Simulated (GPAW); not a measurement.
# LiRh (P-6m2) in GPAW: further runs

One crystal, LiRh, is run at these levels: PBEsol; tasks: band structure.

Everything below comes from runs of GPAW 26.7.0. Logs are shortened: lines on timing, memory, paths and dates and some standing lists are left out, and cuts for length are marked. The log counts tension as positive stress, the text compression.

### Step 1. The structure

It takes space group P-6m2 (No. 187, hexagonal). The conventional cell has a = 2.652 Å, b = 2.652 Å, c = 4.327 Å, α = 90.00°, β = 90.00°, γ = 120.00°. Rh (site symmetry -6m2) is surrounded by 6 Li at 2.65 Å and 6 Rh at 2.65 Å. Li (site symmetry -6m2) has 6 Rh at 2.65 Å and 6 Li at 2.65 Å as nearest neighbours.

The cell comes from a database or a generator and needn't be the stable form of this composition.

### Step 2. Band structure, PBEsol

The input, run.py:

```python
from ase import Atoms
from ase.dft.bandgap import bandgap
from ase.io import write
from ase.units import GPa
from gpaw import GPAW, PW, setup_paths

setup_paths.insert(0, '.')

atoms = Atoms(['Rh', 'Li'],
              cell=[[2.6523004602, 0.0, 0.0],
                    [-1.3261502301, 2.296959577, 0.0],
                    [0.0, 0.0, 4.32660441]],
              scaled_positions=[[0.6666666667, 0.3333333333, 0.0],
                                [0.0, 0.0, 0.5]],
              pbc=True)

calc = GPAW(mode=PW(800),
            xc='PBEsol',
            kpts={'size': (11, 11, 6), 'gamma': True},
            occupations={'name': 'fermi-dirac', 'width': 0.05},
            nbands=18,
            convergence={'density': 1e-05, 'energy': 1e-05},
            maxiter=150,
            txt='gpaw.txt')
atoms.calc = calc
energy = atoms.get_potential_energy()
forces = atoms.get_forces()
stress = atoms.get_stress()
calc.write('gs.gpw')
write('result.traj', atoms)
print(f'Energy: {energy:.6f} eV')
print('Forces (eV/A):')
print(forces.round(4))
print('Stress (GPa):', (stress / GPa).round(3))
print('Fermi level:', round(calc.get_fermi_level(), 4), 'eV')
print(f'Gap: {bandgap(calc)[0]:.4f} eV, direct: {bandgap(calc, direct=True)[0]:.4f} eV')

path = atoms.cell.bandpath('GMKGALHA,LM,KH', npoints=100, eps=1e-4)
bs_calc = calc.fixed_density(kpts=path, symmetry='off', nbands=27,
                             convergence={'bands': 'CBM+6.0', 'eigenstates': 1e-6}, txt='bands.txt')
bs = bs_calc.band_structure()
bs.write('bs.json')
print(f'Gap on the path: {bandgap(bs_calc)[0]:.4f} eV')
```

Potentials or basis: PAW data sets generated in the run's folder for this functional, pw.

On the command line:

```bash
$ gpaw-setup -f PBEsol Li Rh
$ OMP_NUM_THREADS=1 python run.py
```

gpaw.txt:

```text
__  _  _
 | _ |_)|_||  |
 |__||  | ||/\| - 26.7.0

Input parameters:
  mode=PW(ecut=800.0),
  convergence={'density': 1e-05, 'energy': 1e-05},
  kpts=MonkhorstPack(size=(11, 11, 6), gamma=True),
  maxiter=150,
  nbands=18,
  occupations=Occupations(name='fermi-dirac', width=0.05),
  xc=XC(name='PBEsol')

Diagonalizing LCAO Hamiltonian
Converting LCAO to pw mode

       Li

           Rh

Atoms  # Å, Bohr magnetons
|   | symbol |        x |        y |        z |    initial magnetic moments |
|---|--------|----------|----------|----------|-----------------------------|
| 0 |     Rh | 1.326150 | 0.765653 | 0.000000 | ( 0.0000,  0.0000,  0.0000) |
| 1 |     Li | 0.000000 | 0.000000 | 2.163302 | ( 0.0000,  0.0000,  0.0000) |

Unit cell  # Å
| periodic |         x |        y |        z |  lengths |     angles |
|----------|-----------|----------|----------|----------|------------|
|      yes |  2.652300 | 0.000000 | 0.000000 | 2.652300 |  90.000000 |
|      yes | -1.326150 | 2.296960 | 0.000000 | 2.652300 |  90.000000 |
|      yes |  0.000000 | 0.000000 | 4.326604 | 4.326604 | 120.000000 |

Number of symmetries: 12
Symmetry operations  # r_c * U_cc + t_c -> r_c
|    | kind |            matrix            |
|----|------|------------------------------|
|  0 |  σ   |  1, 1, 0,  0,-1, 0,  0, 0, 1 |
|  1 |  C2  |  1, 1, 0,  0,-1, 0,  0, 0,-1 |
|  2 |  E   |  1, 0, 0,  0, 1, 0,  0, 0, 1 |
|  3 |  σ   |  1, 0, 0,  0, 1, 0,  0, 0,-1 |
|  4 |  C3  |  0, 1, 0, -1,-1, 0,  0, 0, 1 |
|  5 |  S3  |  0, 1, 0, -1,-1, 0,  0, 0,-1 |
|  6 |  σ   |  0,-1, 0, -1, 0, 0,  0, 0, 1 |
|  7 |  C2  |  0,-1, 0, -1, 0, 0,  0, 0,-1 |
|  8 |  σ   | -1, 0, 0,  1, 1, 0,  0, 0, 1 |
|  9 |  C2  | -1, 0, 0,  1, 1, 0,  0, 0,-1 |
| 10 |  C3  | -1,-1, 0,  1, 0, 0,  0, 0, 1 |
| 11 |  S3  | -1,-1, 0,  1, 0, 0,  0, 0,-1 |

BZ-sampling:
  Number of BZ points: 726
  Number of IBZ points: 64

  Monkhorst-Pack size: [11, 11, 6]
  Monkhorst-Pack shift: [0.0, 0.0, 0.08333333333333333]

K-points  # in reciprocal-cell coordinates
|     |                                coordinates |     weight |
|-----|--------------------------------------------|------------|
|   0 | (  0.00000000,   0.00000000,   0.00000000) | 0.00137741 |
|   1 | (  0.00000000,   0.00000000,   0.16666667) | 0.00275482 |
|   2 | (  0.00000000,   0.00000000,   0.33333333) | 0.00275482 |
|   3 | (  0.00000000,   0.00000000,   0.50000000) | 0.00137741 |
|   4 | (  0.09090909,   0.00000000,   0.00000000) | 0.00826446 |
|   5 | (  0.09090909,   0.00000000,   0.16666667) | 0.01652893 |
|   6 | (  0.09090909,   0.00000000,   0.33333333) | 0.01652893 |
|   7 | (  0.09090909,   0.00000000,   0.50000000) | 0.00826446 |
|   8 | (  0.18181818,  -0.09090909,   0.00000000) | 0.00826446 |
|   9 | (  0.18181818,  -0.09090909,   0.16666667) | 0.01652893 |
| ... |                                            |            |
|  63 | (  0.45454545,   0.45454545,   0.50000000) | 0.00826446 |

Plane wave coefficients: 1372
Cutoff: 800.0 eV

Spin-components: 1 (collinear spins)
Bands:           18
Projectors:      11
Spin-degeneracy: 2
Datatype:        complex128

Parallelization:
  kpt:    1
  domain: 1
  band:   1

Density:
  Valence electrons: 16.0
  Components: 1
  Grid points: [18 18 30]
  Charge: 0.0  # |e|

Potential:
  Grid points: [18 18 30]

species:
  Rh:
    name:    Rhodium
    Z:       45.0
    valence: 15
    core:    30
    charge:  0.0  # [|e|]
    compensation charges:
      type: gauss
      rc: 0.38  # [Å]
      lmax: 2
    cutoffs:
      filter: 2.48  # [Å]
      core: 2.35  # [Å]
    projectors
    | kind |    occ | energy [eV] | rcut [Å] |
    |------|--------|-------------|----------|
    |   5s |  1.000 |      -4.322 |    1.270 |
    |   4p |  6.000 |     -50.387 |    1.381 |
    |   5p |  0.000 |      -0.797 |    1.381 |
    |   4d |  8.000 |      -5.955 |    1.244 |
    |    s |        |      22.889 |    1.270 |
    |    d |        |      21.257 |    1.244 |

    Using partial waves for Rh as LCAO basis

  Li:
    name:    Lithium
    Z:       3.0
    valence: 1
    core:    2
    charge:  0.0  # [|e|]
    compensation charges:
      type: gauss
      rc: 0.33  # [Å]
      lmax: 2
    cutoffs:
      filter: 1.91  # [Å]
      core: 2.55  # [Å]
    projectors
    | kind |    occ | energy [eV] | rcut [Å] |
    |------|--------|-------------|----------|
    |   2s |  1.000 |      -2.822 |    1.058 |
    |   2p |  0.000 |      -1.056 |    1.058 |
    |    s |        |      24.389 |    1.058 |
    |    p |        |      26.155 |    1.058 |
    |    d |        |       0.000 |    1.058 |

    Using partial waves for Li as LCAO basis

Reference energy: -130270.697319  # eV

eigensolver:
  PPCG
  Converge bands: occupied
  niter=2

density mixing:
  MSR1-Mixer
  Pratt-step length: 0.05
  Maximum mixing coefficient: 0.75
  Old densities: 10
  SVD Regularization: 0.005
  Good broyden scale: 1.0
  Trust region scale: 1.0
  Backstep threshold: 4.0
  History deletion threshold: 6.0
  Fourier metric: weight=20.0, sigma=0.015

occupation numbers:
  Fermi-Dirac:
    width: 0.0500  # eV

poisson solver:
  ecut: 6400.0  # eV

xc functional:
  name: PBEsol with 2 nearest neighbor stencil

convergence criteria:
- Maximum integral of absolute [dens]ity change: 1e-05 electrons / valence electron
- Maximum [total energy] change in last 3 cyles: 1e-05 eV / valence electron
- Maximum integral of absolute [eigenst]ate change: 4e-08 eV^2 / valence electron
maximum number of iterations: 150

SCF iterations
|iter     | |      energy | eigst |  dens |
|---------|-|-------------|-------|-------|
|iter:   1| |  -11.631788 | +0.25 |       |
|iter:   2| |  -11.136610 | -2.28 | -0.90 |
|iter:   3| |  -10.432864 | -1.79 | -1.01 |
|iter:   4| |  -10.402911 | -2.68 | -1.55 |
|iter:   5| |  -10.402803 | -2.91 | -1.96 |
|iter:   6| |  -10.403707 | -3.91 | -2.58 |
|iter:   7| |  -10.403873 | -4.65 | -3.12 |
|iter:   8| |  -10.403878 | -6.48 | -3.86 |
|iter:   9| |  -10.403878c| -7.27 | -4.07 |
|iter:  10| |  -10.403878c| -8.32c| -4.79 |
|iter:  11| |  -10.403878c| -8.64c| -5.67c|

Converged in 11 steps
Energy contributions relative to reference atoms: (reference = -130270.697319)

Energy contributions:
  Kinetic:          -3.192201
  Coulomb:           1.479373
  Zero:             -0.078051
  External:          0.000000
  Xc:               -8.605824
  Entropy:          -0.014348
  Spinorbit:         0.000000
  ----------------------------
  Free energy:     -10.411052
  Extrapolated:    -10.403878

dipole moment: (2.277554, -3.064105, -13.071268)  # |e|*Ang

Fermi level: 6.148
Eigenvalues  # (at kpt = [0.000, 0.000, 0.000])
| band index |      eig [eV] | occ [0-2] |
|------------|---------------|-----------|
|          0 |       -39.454 |     2.000 |
|          1 |       -39.385 |     2.000 |
|          2 |       -39.385 |     2.000 |
|          3 |         0.311 |     2.000 |
|          4 |         2.653 |     2.000 |
|          5 |         4.192 |     2.000 |
|          6 |         4.192 |     2.000 |
|          7 |         6.500 |     0.002 |
|          8 |         6.500 |     0.002 |
|          9 |         7.017 |     0.000 |
|         10 |        13.877 |     0.000 |
|         11 |        24.168 |     0.000 |
|         12 |        24.734 |     0.000 |
|         13 |        24.734 |     0.000 |
|         14 |        27.781 |     0.000 |
|        ... |               |           |
|         17 |        31.213 |     0.000 |

No gap
No difference between direct/indirect transitions

Forces  # eV/Ang
|        x |       y |       z |
|----------|---------|---------|
|  0.00000 | 0.00000 | 0.00000 |  # Rh   0
| -0.00000 | 0.00000 | 0.00000 |  # Li   1

Stress tensor  # eV/Ang^3
|        x |        y |        z |
|----------|----------|----------|
| 0.016078 | 0.000000 | 0.000000 |
| 0.000000 | 0.016078 | 0.000000 |
| 0.000000 | 0.000000 | 0.001261 |

# Writing to gs.gpw (mode='')
```

Wall time 71 s (1 thread of Arm Neoverse V1, shared host); peak memory 0.29 GiB.

What came out:

| Quantity | Value |
| --- | --- |
| Free energy | -10.4111 eV |
| Pressure | -1.8 GPa |
| Band gap along the path | none (metal or under the smearing width) |

Stress tensor (GPa, compression positive):
```
-2.58  0.00  0.00
 0.00 -2.58  0.00
 0.00  0.00 -0.20
```

Levels at the corners of the path, in eV from the Fermi level:
```csv
point,band 5,band 6,band 7,band 8,band 9,band 10
Γ,-3.50,-1.96,-1.96,0.35,0.35,0.87
M,-3.45,-1.89,-0.35,1.64,1.66,5.02
K,-2.32,-2.26,-2.23,-1.47,4.14,5.24
Γ,-3.50,-1.96,-1.96,0.35,0.35,0.87
A,-2.32,-1.95,-1.95,-1.89,0.32,0.32
L,-3.62,-0.62,-0.43,1.66,1.91,2.49
H,-2.34,-2.33,-2.15,-0.51,3.73,6.13
A,-2.32,-1.95,-1.95,-1.89,0.32,0.32
L,-3.62,-0.62,-0.43,1.66,1.91,2.49
M,-3.45,-1.89,-0.35,1.64,1.66,5.02
K,-2.32,-2.26,-2.23,-1.47,4.14,5.24
H,-2.34,-2.33,-2.15,-0.51,3.73,6.13
```

### Step 3. Band structure, PBEsol, spin-orbit coupling, no magnetisation

run.py, as its differences from that of step 2:

```diff
@@ -1,6 +1,7 @@
-from ase import Atoms
+import numpy as np
 from ase.dft.bandgap import bandgap
-from ase.io import write
+from ase.io import read, write
 from ase.units import GPa
 from gpaw import GPAW, PW, setup_paths
+from gpaw.spinorbit import soc_eigenstates
 
@@ -8,9 +9,3 @@
 
-atoms = Atoms(['Rh', 'Li'],
-              cell=[[2.6523004602, 0.0, 0.0],
-                    [-1.3261502301, 2.296959577, 0.0],
-                    [0.0, 0.0, 4.32660441]],
-              scaled_positions=[[0.6666666667, 0.3333333333, 0.0],
-                                [0.0, 0.0, 0.5]],
-              pbc=True)
+atoms = read('POSCAR')
 
@@ -18,3 +13,3 @@
             xc='PBEsol',
-            kpts={'size': (11, 11, 6), 'gamma': True},
+            kpts={'size': (8, 8, 5), 'gamma': True},
             occupations={'name': 'fermi-dirac', 'width': 0.05},
@@ -43 +38,7 @@
 print(f'Gap on the path: {bandgap(bs_calc)[0]:.4f} eV')
+
+soc = soc_eigenstates(bs_calc, theta=54.7, phi=45)
+np.savetxt('soc_bands.dat', soc.eigenvalues(), fmt='%.4f')
+mesh = soc_eigenstates('gs.gpw', theta=54.7, phi=45)
+np.savetxt('soc_mesh.dat', mesh.eigenvalues(), fmt='%.4f')
+print('Fermi level with spin-orbit coupling:', round(mesh.fermi_level, 4), 'eV')
```

The input, POSCAR:

```
LiRh
1.0
    2.6523004602      0.0000000000      0.0000000000
   -1.3261502301      2.2969595770      0.0000000000
    0.0000000000      0.0000000000      4.3266044100
Rh Li
1 1
Direct
    0.6666666667      0.3333333333      0.0000000000
    0.0000000000      0.0000000000      0.5000000000
```

Potentials or basis: PAW data sets generated in the run's folder for this functional, pw.

On the command line:

```bash
$ gpaw-setup -f PBEsol Li Rh
$ OMP_NUM_THREADS=1 python run.py
```

Wall time 53 s (1 thread of Arm Neoverse V1, shared host); peak memory 0.29 GiB.

The run converged. Its results:

```yaml
Free_energy: -10.4059 eV
Pressure: -1.8 GPa
Band_gap_along_the_path: none (metal or under the smearing width)
```

Stress tensor (GPa, compression positive):
```
-2.50  0.00  0.00
 0.00 -2.50  0.00
 0.00  0.00 -0.41
```

Levels at the corners of the path, in eV from the Fermi level:
```csv
point,band 13,band 14,band 15,band 16,band 17,band 18,band 19,band 20
Γ,-1.81,-1.81,0.24,0.24,0.44,0.44,0.83,0.83
M,-0.37,-0.37,1.59,1.59,1.67,1.67,4.99,4.99
K,-2.22,-2.11,-1.48,-1.48,4.08,4.12,5.20,5.20
Γ,-1.81,-1.81,0.24,0.24,0.44,0.44,0.83,0.83
A,-1.93,-1.93,-1.80,-1.80,0.21,0.21,0.40,0.40
L,-0.40,-0.40,1.66,1.66,1.85,1.85,2.48,2.48
H,-2.13,-2.11,-0.53,-0.53,3.69,3.69,6.06,6.11
A,-1.93,-1.93,-1.80,-1.80,0.21,0.21,0.40,0.40
L,-0.40,-0.40,1.66,1.66,1.85,1.85,2.48,2.48
M,-0.37,-0.37,1.59,1.59,1.67,1.67,4.99,4.99
K,-2.22,-2.11,-1.48,-1.48,4.08,4.12,5.20,5.20
H,-2.13,-2.11,-0.53,-0.53,3.69,3.69,6.06,6.11
```

Caveat: spin-orbit coupling was added after a scalar SCF, so levels and gaps hold it while energy, forces, pressure and moments don't; this program's spin-orbit splittings come out too wide for heavy elements.
